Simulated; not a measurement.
**InPt: single point with PBEsol0**

InPt:

```
Pt In
1.0
     1.58244    0.91362    4.32863
    -1.58244    0.91362    4.32863
     0.00000   -1.82725    4.32863
Pt In
1 1
Direct
  0.00000 0.00000 0.00000
  0.50000 0.50000 0.50000
```

The cell comes from a database or a generator and needn't be the stable form of this composition.

```json
{
 "Program": "unnamed code",
 "Task": "single point",
 "Functional": "PBEsol0",
 "Potentials or basis": "built-in PAW",
 "Cutoff": "420 eV (not typed: the program's choice for these potentials)",
 "k mesh": "5 × 5 × 5",
 "Occupations": "fermi-dirac, width 0.05 eV",
 "Spin": "no spin polarisation"
}
```

* Pressure: -8.9 GPa
* Band gap on the k mesh: none (metal or under the smearing width)

Stress tensor (GPa, compression positive):
```
 -7.25   0.00   0.00
  0.00  -7.25   0.00
  0.00   0.00 -12.11
```

Levels at points of the mesh, in eV from the Fermi level:
| k point | band 14 | band 15 | band 16 | band 17 | band 18 | band 19 |
| --- | --- | --- | --- | --- | --- | --- |
| (0.00, 0.00, 0.00) | -3.03 | -3.03 | -1.67 | 3.98 | 11.77 | 11.77 |

Wall time 27 s on 1 × NVIDIA H100 80GB HBM3 with 2 threads of AMD EPYC 7R13 Processor (Zen 3) (shared host), peak memory 2.1 GiB.

Caveat: the k mesh is coarse (spacing up to 0.47 Å⁻¹), so the values aren't converged, least of all with exact exchange; the PAW data sets come from PBE, with cores solved anew for the run's functional, which leaves a small shift of forces and pressure; the thresholds are loose for stress. Spin-orbit coupling is left out, which matters for the levels of Pt.
